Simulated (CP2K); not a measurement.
**CuCl2 under changes of volume**

One of the cells (29.413 Å³/atom); the others are scaled copies at fixed shape and fractional positions:

```xyz
3
Lattice="4.5206 0.0000 0.0000 0.0000 4.5206 0.0000 0.0000 0.0000 4.3177" Properties=species:S:1:pos:R:3 pbc="T T T"
Cu    0.0000    0.0000    0.0000
Cl    0.0000    2.2603    0.0000
Cl    2.2603    0.0000    0.0000
```

Measurements of this composition are mostly on another form, of space group No. 12.

| Item | Value |
| --- | --- |
| Program | CP2K 2026.2 |
| Functional | PBEsol |
| Potentials or basis | POTENTIAL_UZH Cu GTH-PBE-q11, Cl GTH-PBE-q7; TZVP-MOLOPT-PBE-GTH basis |
| Density cutoff | 6123 eV |
| k mesh | 6 × 6 × 6 |
| Occupations | fermi-dirac, width 0.05 eV |
| Spin | no spin polarisation |

```tsv
volume (Å³/atom)	energy over the lowest point (meV/atom)	pressure (GPa)
27.648	2.98	1.4
28.236	0.00	0.4
28.824	0.11	-0.4
29.413	?	?
30.001	8.57	-1.8
30.589	16.30	-2.4
31.177	26.01	-2.9
```

Q: What does the run at 29.413 Å³/atom give?

A: Energy over the lowest point 3.08 meV/atom; pressure -1.1 GPa.

Worked out: A Birch-Murnaghan fit of order 3 (a polynomial in V^(-2/3)) to the other rows has its minimum at 28.50 Å³/atom with B0 = V·E''(V) = 40 GPa and B' = 4.5 at fixed shape and positions, which overstates the stiffness. It gives 3.09 meV/atom at 29.413 Å³/atom, against the run's 3.08, and -dE/dV = -1.2 GPa, against -1.1.

Energies are extrapolated to zero smearing.

Caveats: the potentials were made for another functional, which shifts forces and pressure; this functional lacks dispersion, which binds the layers, so the pressure and a relaxed spacing across them are unreliable; the basis of atomic orbitals isn't converged, which shifts pressures, moduli and gaps; an odd number of electrons without spin polarisation forces a metal; a magnetic or distorted state may lie lower; the run has no spin polarisation.

Cost: 7 timed runs behind this (PBEsol single point; inputs of 3 atoms) needed 19 to 36 s of wall time each (median 23 s), on one thread of Arm Neoverse V2. Launch command: `OMP_NUM_THREADS=1 cp2k.psmp -i cucl2_eos.inp -o cucl2_eos.out`. The hosts were shared with other jobs, which can slow a run.
